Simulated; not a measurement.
# CrTe2: single point, relaxing the atoms and relaxing cell and atoms, part 4 of 4

The task, for CrTe2: 4 runs in a chain (single point, relaxing the atoms and relaxing cell and atoms).

DFT PBE+U, scalar-relativistic, plane waves, PAW, and further levels as typed in the inputs.

**5. Relaxing cell and atoms: PBE+U+D3(BJ) (U: Cr 2 eV), mesh 16×16×10**

The input, input.yaml:

```yaml
crystal:
  lattice:
    - [3.81, 0.0, 0.0]
    - [-1.905, 3.2995567884, 0.0]
    - [0.0, 0.0, 6.13]
  atoms:
    - { symbol: Cr, position: [0.0, 0.0, 0.0], spin: 3.0 }
    - { symbol: Te, position: [0.3333333333, 0.6666666667, 0.2545] }
    - { symbol: Te, position: [0.6666666667, 0.3333333333, 0.7455] }
magnetization:
  spin_polarized: true
scf:
  occupations: { method: fermi_dirac, width: 0.05 }
output:
  forces: true
  stress: true
  populations: true
hamiltonian:
  dispersion: d3bj
  hubbard: { sites: [{ species: Cr, l: d, u_eff: 2.0 }] }
  xc: pbe
relax:
  f_tol: 0.005
  cell: { stress_tol: 0.05 }
kpoints:
  mp_grid: { grid: [16, 16, 10] }
```

The run is started by

```
$ dft run input.yaml --threads 4 --pin off --max-ram 8192MiB --backend cpu --events-out ev --progress --plain --runs-dir out
```

The log of the run:

```text
Warning: RAYON_NUM_THREADS=4 ignored (pool sized by the plan → 4); use --threads N
Cr: projections on atomic orbitals take those of the free atom [Ne] 3s2 3p6 3d5 4s1, of charge +0.00 (hamiltonian.pseudopotentials.projection_atoms); the dataset's partial waves leave at most 7.0e-7 of an orbital's norm unspanned inside its sphere
Te: projections on atomic orbitals take those of the free atom [Kr] 4d10 5s2 5p4, of charge +0.00 (hamiltonian.pseudopotentials.projection_atoms); the dataset's partial waves leave at most 7.8e-6 of an orbital's norm unspanned inside its sphere
Engine: dft, aarch64-unknown-linux-gnu
Pseudopotentials: kind: paw
Pseudopotential: Cr, paw, valence charge 14, recommended cutoff 420 eV (normal), Cr.paw
Pseudopotential: Te, paw, valence charge 16, recommended cutoff 420 eV (normal), Te.paw
Functional definition: PBE
  parameter kappa = 0.804
  parameter beta = 0.06672455060314922
  exchange = pbe_x(kappa = kappa, mu = beta*pi^2/3)
  correlation = pbe_c(beta = beta)
Crystal: 3 atoms, lattice volume = 77.062 Å³
Basis set: ecut = 420 eV, 1485 PW (Γ), exchange–correlation on 54×54×90 points (8 copies of the dense FFT grid, shifted against one another)
Bands: 30, of which v1, the nominal top of the filled ones, is band 23 counted from 1 (22 counted from 0)
Symmetry: 12 space group operations
Space group: P-3m1 (ITA 164), of the structure as read, at distance tolerance 4.3e-5 Å
Magnetic group: BNS 164.85 (UNI 1315), of the structure as read, at distance tolerance 4.3e-5 Å
k-points: 264 of 2560
Non-local potential: Cr, projectors of the file, l = 0: 3, l = 1: 2, l = 2: 3, l = 3: 1
Non-local potential: Te, projectors of the file, l = 0: 2, l = 1: 2, l = 2: 2, l = 3: 2
PAW form: soft (Blöchl's): semilocal exchange-correlation on the pseudo side does not see the compensation charge
PAW one-centre angular grid: Cr, 590 points (default); XC on 64 Gauss nodes
PAW one-centre angular grid: Te, 590 points (default); XC on 64 Gauss nodes
Initial density: superposition of atomic densities (chi_scale 0.1, normalization cell)
Starting moments: Σ|m| = 3 μB on 1 of 3 sites
Initial wavefunctions: pseudopotential atomic-orbital guess
Functional: x = pbe(κ = 0.804, μ = 0.2195149727645171), c = pbe(β = 0.06672455060314922)
SCF iter   1: F=—  HF=-17339.191335 eV  |F-HF|=—  |Δ(HF+E_count)|=         —  Δρ=6.06e-2 (↑6.06e-2 ↓4.70e-2)  dr2=1.07e1  dr2_m=1.19e-1  M=2.159 μB ∫|m|=3.177 μB  β_m=0.30  ethr=3.10e-3  ⟨swp⟩=6.4  Hψ=68022  notcnv=0
preconditioner: auto → Kerker (q_TF=auto, 2.503 Å⁻¹)  [metal: Δε(μ)=0.007 eV  Ē_g=8.519 eV  σ=0.050 eV  W_gap=0.04  n_scr=22 (ndim 8)  ℏωp=17.9 eV  f_vac=0.006  D(μ)=2.94/eV (n_scr^D=22)]
spin=Collinear: Kerker preconditioning applied to the charge; magnetization (m = ρ↑ − ρ↓) channel mixes plain (no charge-response kernel on spin).
SCF iter   2: F=—  HF=-17338.244600 eV  |F-HF|=—  |Δ(HF+E_count)|=   9.47e-1  Δρ=3.50e-2 (↑3.50e-2 ↓2.01e-2)  dr2=7.26e-1  dr2_m=4.58e-1  M=2.720 μB ∫|m|=3.791 μB  β_m=1.00  ethr=3.10e-3  ⟨swp⟩=3.0  Hψ=36636  notcnv=0  defer=889
SCF iter   3: F=—  HF=-17338.341085 eV  |F-HF|=—  |Δ(HF+E_count)|=   9.65e-2  Δρ=8.53e-3 (↑8.53e-3 ↓7.34e-3)  dr2=2.85e-1  dr2_m=3.96e-3  M=2.637 μB ∫|m|=3.929 μB  β_m=1.00  ethr=1.58e-3  ⟨swp⟩=2.1  Hψ=19915  notcnv=0  defer=882
SCF iter   4: F=—  HF=-17338.381814 eV  |F-HF|=—  |Δ(HF+E_count)|=   4.07e-2  Δρ=7.71e-3 (↑7.71e-3 ↓4.49e-3)  dr2=9.42e-2  dr2_m=2.52e-3  M=2.600 μB ∫|m|=3.949 μB  β_m=0.30  ethr=6.19e-4  ⟨swp⟩=2.9  Hψ=30594  notcnv=0  defer=882
Mixer restart at iter 4: flushing history
spin-set hold released at iteration 4 (site moments contracting): the magnetisation degrees of freedom join the quasi-Newton model from the next iteration; the mixer history was flushed
SCF iter   5: F=—  HF=-17338.403344 eV  |F-HF|=—  |Δ(HF+E_count)|=   2.15e-2  Δρ=4.09e-3 (↑4.09e-3 ↓1.47e-3)  dr2=4.32e-2  dr2_m=3.55e-3  M=2.652 μB ∫|m|=4.007 μB  β_m=0.39  ethr=2.05e-4  ⟨swp⟩=2.3  Hψ=29733  notcnv=0  defer=885
SCF iter   6: F=—  HF=-17338.429546 eV  |F-HF|=—  |Δ(HF+E_count)|=   2.62e-2  Δρ=2.41e-3 (↑2.41e-3 ↓1.28e-3)  dr2=1.96e-2  dr2_m=1.59e-3  M=2.655 μB ∫|m|=4.007 μB  β_m=0.58  ethr=9.39e-5  ⟨swp⟩=1.5  Hψ=18260  notcnv=0  defer=884
SCF iter   7: F=—  HF=-17338.450335 eV  |F-HF|=—  |Δ(HF+E_count)|=   2.08e-2  Δρ=9.02e-4 (↑9.02e-4 ↓7.41e-4)  dr2=3.25e-3  dr2_m=4.31e-5  M=2.663 μB ∫|m|=4.004 μB  β_m=0.85  ethr=4.25e-5  ⟨swp⟩=2.2  Hψ=21356  notcnv=0  defer=882
SCF iter   8: F=—  HF=-17338.450987 eV  |F-HF|=—  |Δ(HF+E_count)|=   6.52e-4  Δρ=2.13e-4 (↑1.65e-4 ↓2.13e-4)  dr2=4.37e-4  dr2_m=3.67e-6  M=2.669 μB ∫|m|=3.999 μB  β_m=0.92  ethr=7.06e-6  ⟨swp⟩=2.0  Hψ=20657  notcnv=0  defer=882
SCF iter   9: F=—  HF=-17338.451071 eV  |F-HF|=—  |Δ(HF+E_count)|=   8.32e-5  Δρ=4.07e-4 (↑4.07e-4 ↓2.16e-4)  dr2=5.14e-4  dr2_m=7.74e-6  M=2.671 μB ∫|m|=3.997 μB  β_m=0.96  ethr=9.49e-7  ⟨swp⟩=2.0  Hψ=18547  notcnv=0  defer=882
SCF iter  10: F=—  HF=-17338.451039 eV  |F-HF|=—  |Δ(HF+E_count)|=   3.13e-5  Δρ=3.40e-5 (↑3.05e-5 ↓3.40e-5)  dr2=3.84e-6  dr2_m=3.40e-8  M=2.669 μB ∫|m|=3.993 μB  β_m=0.89  ethr=9.49e-7  ⟨swp⟩=1.9  Hψ=17209  notcnv=0  defer=882
SCF iter  11: F=—  HF=-17338.451040 eV  |F-HF|=—  |Δ(HF+E_count)|=   8.79e-7  Δρ=1.85e-5 (↑1.16e-5 ↓1.85e-5)  dr2=8.21e-7  dr2_m=4.85e-8  M=2.669 μB ∫|m|=3.993 μB  β_m=0.95  ethr=8.35e-9  ⟨swp⟩=2.0  Hψ=25682  notcnv=0  defer=884
SCF iter  12: F=—  HF=-17338.451041 eV  |F-HF|=—  |Δ(HF+E_count)|=   4.40e-7  Δρ=1.51e-5 (↑1.51e-5 ↓5.47e-6)  dr2=4.21e-7  dr2_m=2.73e-8  M=2.669 μB ∫|m|=3.994 μB  β_m=0.97  ethr=1.78e-9  ⟨swp⟩=2.1  Hψ=18330  notcnv=0  defer=884
SCF iter  13: F=-17338.451041 eV  HF=-17338.451041 eV  |F-HF|=4.99e-9  |Δ(HF+E_count)|=   1.39e-7  Δρ=2.67e-6 (↑2.67e-6 ↓1.94e-6)  dr2=2.16e-8  dr2_m=4.85e-10  M=2.669 μB ∫|m|=3.994 μB  ethr=2.17e-10  ⟨swp⟩=2.9  Hψ=51432  notcnv=0
SCF 1 converged in 13 iterations: F = -17338.451041 eV  dr2 = 2.16e-8
relax step   1: F+E_penalty+E_count = -17338.45104086 eV  Δ(F+E_penalty+E_count) = +0.000e0 eV  max|allowed force component| = 1.584e-1 eV/Å  Δτ_max = 0.0000 Å  P = -0.398 GPa  Ω = 77.062 Å³  (13 SCF iters, dr2 threshold 1.00e-7 eV, accepted)
[... from here on, the SCF cycles and remarks between the steps are left out, and one step in 2 is shown ...]
relax step   2: F+E_penalty+E_count = -17338.39114089 eV  Δ(F+E_penalty+E_count) = +5.990e-2 eV  max|allowed force component| = 7.004e-1 eV/Å  Δτ_max = 0.1553 Å  P = +0.956 GPa  Ω = 71.331 Å³  energy of the carried Pulay correction = +1.250e-3 eV  (8 SCF iters, dr2 threshold 3.00e-7 eV, rejected (line search))
relax step   4: F+E_penalty+E_count = -17338.46619988 eV  Δ(F+E_penalty+E_count) = -2.357e-3 eV  max|allowed force component| = 6.932e-2 eV/Å  Δτ_max = 0.0161 Å  P = -0.134 GPa  Ω = 74.921 Å³  energy of the carried Pulay correction = +4.562e-4 eV  (6 SCF iters, dr2 threshold 3.00e-7 eV, accepted)
relax step   6: F+E_penalty+E_count = -17338.46850996 eV  Δ(F+E_penalty+E_count) = -1.452e-3 eV  max|allowed force component| = 4.685e-2 eV/Å  Δτ_max = 0.0022 Å  P = -0.222 GPa  Ω = 75.099 Å³  energy of the carried Pulay correction = +4.176e-4 eV  (5 SCF iters, dr2 threshold 3.00e-7 eV, accepted)
relax step   8: F+E_penalty+E_count = -17338.46845950 eV  Δ(F+E_penalty+E_count) = +4.051e-4 eV  max|allowed force component| = 1.091e-3 eV/Å  Δτ_max = 0.0000 Å  P = -0.004 GPa  Ω = 74.955 Å³  stress off target by 1.11e-2 GPa  SCF on the basis re-selected at this cell (its energy is not comparable with the rows above)  (7 SCF iters)
[... 1 line left out ...]
SCF converged after 7 iterations
Magnetization: 2.6865 μB (24.3432 up, 21.6568 down)
Absolute magnetization: 3.9813 μB (∫|ρ↑−ρ↓|, with the PAW one-centre terms)
Spin contamination: 0.4035 ħ² per cell (⟨S²⟩ above its minimum at these occupations)
Per-site moments (μB) at R_I (Å): [(3.0606826644602827, 1.112886685219933), (-0.19666676882391307, 1.1128866852199335), (-0.19666676882391265, 1.112886685219933)]
Free energy (F): -17338.468459 eV
Harris-Foulkes:  -17338.468459 eV  (|F-HF|=3.64e-12)
Internal energy: -17338.458226 eV  (E = F + TS)
E sigma→0 (E₀):  -17338.463343 eV
Entropy (-TS):   -0.010233 eV (-3.411 meV/atom)
Fermi energy:    10.715758 eV
--- Per-component energies (eV) ---
  E_band       = -704.738083
  E_kinetic    = 704.639990
  E_local      = -4138.332808  (includes V_loc(G=0)·N_el)
  E_nonlocal   = -536.535426
  E_hartree    = 2329.590785
  E_xc         = -387.645624
  E_vxc        = -385.610187  (∫ρ·V_xc dr)
  E_hubbard    = 1.184407  (on-site DFT+U / exact-exchange correction)
  E_vhub       = -2.636362  (the Hubbard potential's part of the band-sum identity)
  E_paw        = -10523.978644  (= ΣΔE_a)
  E_vpaw       = -1005.444885  (= ΣTr[D̂ρ^β])
  E_aug_tail   = -0.000001  (compensation charges beyond the density's cutoff)
  E_ewald      = -4785.801969
  E_disp       = -1.578936  (pairwise vdW)
  E_smearing   = -0.010233  (= −TS)
  E_closure    = -0.000000  (closes the sum)
  Σ components = -17338.468459   (vs F -17338.468459, Δ=0.00e0)
--- Forces (eV/Å), atoms counted from 1 ---
  atom   1  Cr    -0.00000000    -0.00000000     0.00000000
  atom   2  Te     0.00000000     0.00000000    -0.00109091
  atom   3  Te     0.00000000    -0.00000000     0.00109091
  max |Σ_I F_I| component: 1.16e-18 eV/Å
--- Stress (GPa, compression-positive) ---
       -0.001068       0.000000       0.000000
        0.000000      -0.001068       0.000000
       -0.000000       0.000000      -0.011131
  P = ⅓ Tr σ = -0.0044 GPa (-0.044 kbar)
--- Band table (eV; the first three rows and the last of 528) ---
[... 4 lines left out ...]
Occupation matrices written to <dir>
--- The result so far, ahead of a search for a lower minimum behind the relaxation; the run's own can be another ---
--- Relaxed structure (7 steps of the walk, 6 accepted, 1 SCFs on fresh bases) ---
  F+E_penalty+E_count = -17338.46845950 eV   max|allowed force component| = 1.091e-3 eV/Å   (the final SCF, on the basis selected at the relaxed cell)
  cell:  # Å, volume = 74.9551 Å³
    - [3.8285816007995117, 4.210893819918152e-33, -1.3486397625484096e-17]
    - [-1.9142908003997559, 3.3156489267540694, 6.743198812742053e-18]
    - [-2.1698587255761646e-17, 8.785293833879322e-34, 5.904660119684658]
  atoms:
    - { symbol: Cr, position: [5.008710095423787e-35, 3.698752394283609e-35, 0.0] }
    - { symbol: Te, position: [0.33333333333333337, 0.6666666666666667, 0.2619680658965496] }
    - { symbol: Te, position: [0.6666666666666667, 0.33333333333333337, 0.7380319341034506] }
--- Löwdin populations: 3 sites ---
  site symbol       q [e]    m [muB]
     0     Cr     13.6081     3.4166
     1     Te     16.1052    -0.3760
     2     Te     16.1052    -0.3760
  spilling = 0.003948 (of n_electrons = 46.000000)
--- Search for a lower minimum behind the relaxation: the rows below count on from the relaxation's ---
[... 2 lines left out ...]
spin=Collinear: Kerker preconditioning applied to the charge; magnetization (m = ρ↑ − ρ↓) channel mixes plain (no charge-response kernel on spin).
[... 4 lines left out ...]
spin-set hold released at iteration 4 (site moments contracting): the magnetisation degrees of freedom join the quasi-Newton model from the next iteration; the mixer history was flushed
[... 9 lines left out ...]
SCF 1 converged in 13 iterations: F = -17338.468459 eV  dr2 = 9.61e-9
a single-point calculation of the run's input, under the relaxation's own `scf.mixing.negative_modes` where the relaxation goes by `scf.lower_state_search: light` itself or types `scf.max_iter`, was made at the relaxed geometry, from the atoms, in 13 SCF iterations in all. It converged +0.0 meV from the relaxation's final energy, with moments (3.06, -0.20, -0.20 Bohr magnetons, atom by atom), which does not count as lower, and the relaxation's result stands. No further magnetic order was relaxed to its end, and one can end lower (see `relax.adjacent_minimum`).
SCF converged after 7 iterations
Magnetization: 2.6865 μB (24.3432 up, 21.6568 down)
Absolute magnetization: 3.9813 μB (∫|ρ↑−ρ↓|, with the PAW one-centre terms)
Spin contamination: 0.4035 ħ² per cell (⟨S²⟩ above its minimum at these occupations)
Per-site moments (μB) at R_I (Å): [(3.0606826644602827, 1.112886685219933), (-0.19666676882391307, 1.1128866852199335), (-0.19666676882391265, 1.112886685219933)]
Free energy (F): -17338.468459 eV
Harris-Foulkes:  -17338.468459 eV  (|F-HF|=3.64e-12)
Internal energy: -17338.458226 eV  (E = F + TS)
E sigma→0 (E₀):  -17338.463343 eV
Entropy (-TS):   -0.010233 eV (-3.411 meV/atom)
Fermi energy:    10.715758 eV
--- Per-component energies (eV) ---
  E_band       = -704.738083
  E_kinetic    = 704.639990
  E_local      = -4138.332808  (includes V_loc(G=0)·N_el)
  E_nonlocal   = -536.535426
  E_hartree    = 2329.590785
  E_xc         = -387.645624
  E_vxc        = -385.610187  (∫ρ·V_xc dr)
  E_hubbard    = 1.184407  (on-site DFT+U / exact-exchange correction)
  E_vhub       = -2.636362  (the Hubbard potential's part of the band-sum identity)
  E_paw        = -10523.978644  (= ΣΔE_a)
  E_vpaw       = -1005.444885  (= ΣTr[D̂ρ^β])
  E_aug_tail   = -0.000001  (compensation charges beyond the density's cutoff)
  E_ewald      = -4785.801969
  E_disp       = -1.578936  (pairwise vdW)
  E_smearing   = -0.010233  (= −TS)
  E_closure    = -0.000000  (closes the sum)
  Σ components = -17338.468459   (vs F -17338.468459, Δ=0.00e0)
--- Forces (eV/Å), atoms counted from 1 ---
  atom   1  Cr    -0.00000000    -0.00000000     0.00000000
  atom   2  Te     0.00000000     0.00000000    -0.00109091
  atom   3  Te     0.00000000    -0.00000000     0.00109091
  max |Σ_I F_I| component: 1.16e-18 eV/Å
--- Stress (GPa, compression-positive) ---
       -0.001068       0.000000       0.000000
        0.000000      -0.001068       0.000000
       -0.000000       0.000000      -0.011131
  P = ⅓ Tr σ = -0.0044 GPa (-0.044 kbar)
--- Band table (eV; the first three rows and the last of 528) ---
[... 4 lines left out ...]
--- Relaxed structure (7 steps of the walk, 6 accepted, 1 SCFs on fresh bases) ---
  F+E_penalty+E_count = -17338.46845950 eV   max|allowed force component| = 1.091e-3 eV/Å   (the final SCF, on the basis selected at the relaxed cell)
  cell:  # Å, volume = 74.9551 Å³
    - [3.8285816007995117, 4.210893819918152e-33, -1.3486397625484096e-17]
    - [-1.9142908003997559, 3.3156489267540694, 6.743198812742053e-18]
    - [-2.1698587255761646e-17, 8.785293833879322e-34, 5.904660119684658]
  atoms:
    - { symbol: Cr, position: [5.008710095423787e-35, 3.698752394283609e-35, 0.0] }
    - { symbol: Te, position: [0.33333333333333337, 0.6666666666666667, 0.2619680658965496] }
    - { symbol: Te, position: [0.6666666666666667, 0.33333333333333337, 0.7380319341034506] }
--- Löwdin populations: 3 sites ---
  site symbol       q [e]    m [muB]
     0     Cr     13.6081     3.4166
     1     Te     16.1052    -0.3760
     2     Te     16.1052    -0.3760
  spilling = 0.003948 (of n_electrons = 46.000000)
```

It took 2.6 min on 4 threads of Arm Neoverse V2, shared host; peak memory 1.4 GiB.

Relaxation path:

| step | energy from step 1 (eV/cell) | largest force component (eV/Å) | pressure (GPa) | volume (Å³) |
| --- | --- | --- | --- | --- |
| 1 | 0.0000 | 0.1584 | -0.40 | 77.06 |
| 2 | 0.0599 | 0.7004 | 0.96 | 71.33 |
| 3 | -0.0128 | 0.0036 | -0.30 | 75.64 |
| 4 | -0.0152 | 0.0693 | -0.13 | 74.92 |
| 5 | -0.0160 | 0.0710 | -0.25 | 75.08 |
| 6 | -0.0175 | 0.0468 | -0.22 | 75.10 |
| 7 | -0.0178 | 0.0011 | 0.00 | 74.96 |
| 8 | -0.0174 | 0.0011 | 0.00 | 74.96 |
| 8 | -0.0174 | 0.0011 | 0.00 | 74.96 |

Step 1 is the start. Step 8 repeats the geometry before it on a plane-wave basis chosen anew for that cell, so its energy need not be comparable with the rows above. Step 2 was tried and not accepted.

|  | before | after | change |
| --- | --- | --- | --- |
| a (Å) | 3.810 | 3.829 | +0.5 % |
| b (Å) | 3.810 | 3.829 | +0.5 % |
| c (Å) | 6.130 | 5.905 | -3.7 % |
| volume (Å³/atom) | 25.69 | 24.99 | -2.7 % |
| shortest distance (Å) | 2.697 | 2.698 | 0.0 % |
| space group (0.01 Å) | P-3m1 | P-3m1 | same |

Forces and stress were held to the start's 12 operations: a distortion of lower symmetry was not tested.

Site by site:

| atom | moment in the atom's sphere (μB) | Löwdin electrons |
| --- | --- | --- |
| Cr1 | 3.06 | 13.61 |
| Te2 | -0.20 | 16.11 |
| Te3 | -0.20 | 16.11 |

The Löwdin counts miss 0.18 of the 46 electrons, which the atomic orbitals do not span, so they are no charges.

**6. Results**

The summary covers parts 1 to 4.

```
step                      level    k mesh  volume (Å³/atom)  pressure (GPa)  energy above the lowest (meV/atom)  gap on the mesh (eV)  moment (μB/cell)  largest site moment (μB)     time
   2         PBE+U (U: Cr 2 eV)  18×18×11             26.50             1.0                                 2.9                  0.00              2.71                      3.13  3.1 min
   3         PBE+U (U: Cr 2 eV)  16×16×10             27.33             0.0                                 0.0                  0.00              2.73                      3.17     90 s
   4         PBE+U (U: Cr 2 eV)  18×18×11             27.33             0.0                                 0.4                  0.00              2.74                      3.17  2.9 min
   5  PBE+U+D3(BJ) (U: Cr 2 eV)  16×16×10             24.99             0.0                                 n/a                  0.00              2.69                      3.06  2.6 min
```

Energies compare only among runs of one formula, size, charge, level and basis; each such set counts from its lowest member.

| quantity | value |
| --- | --- |
| relaxed cell, step 5 | a = 3.829 Å, b = 3.829 Å, c = 5.905 Å, α = 90.00°, β = 90.00°, γ = 120.00° |

In words: Measured lattice constant a of CrTe2: 3.79 Å (quoted in “Room-temperature intrinsic ferromagnetism in epitaxial CrTe2 ultrathin films”, 2021, pmc:8093203). This calculation gives 3.829 Å (+1.0 %). That is the cell relaxed with PBE+U+D3(BJ), without thermal expansion or zero-point motion. Other magnetic orders or occupations could lie lower; they were not searched in full. Spin-orbit coupling is left out for Te. Layers here are held mostly by dispersion, which the runs without a D3 or D4 term lack, so their spacing and the stiffness across them are unreliable there.
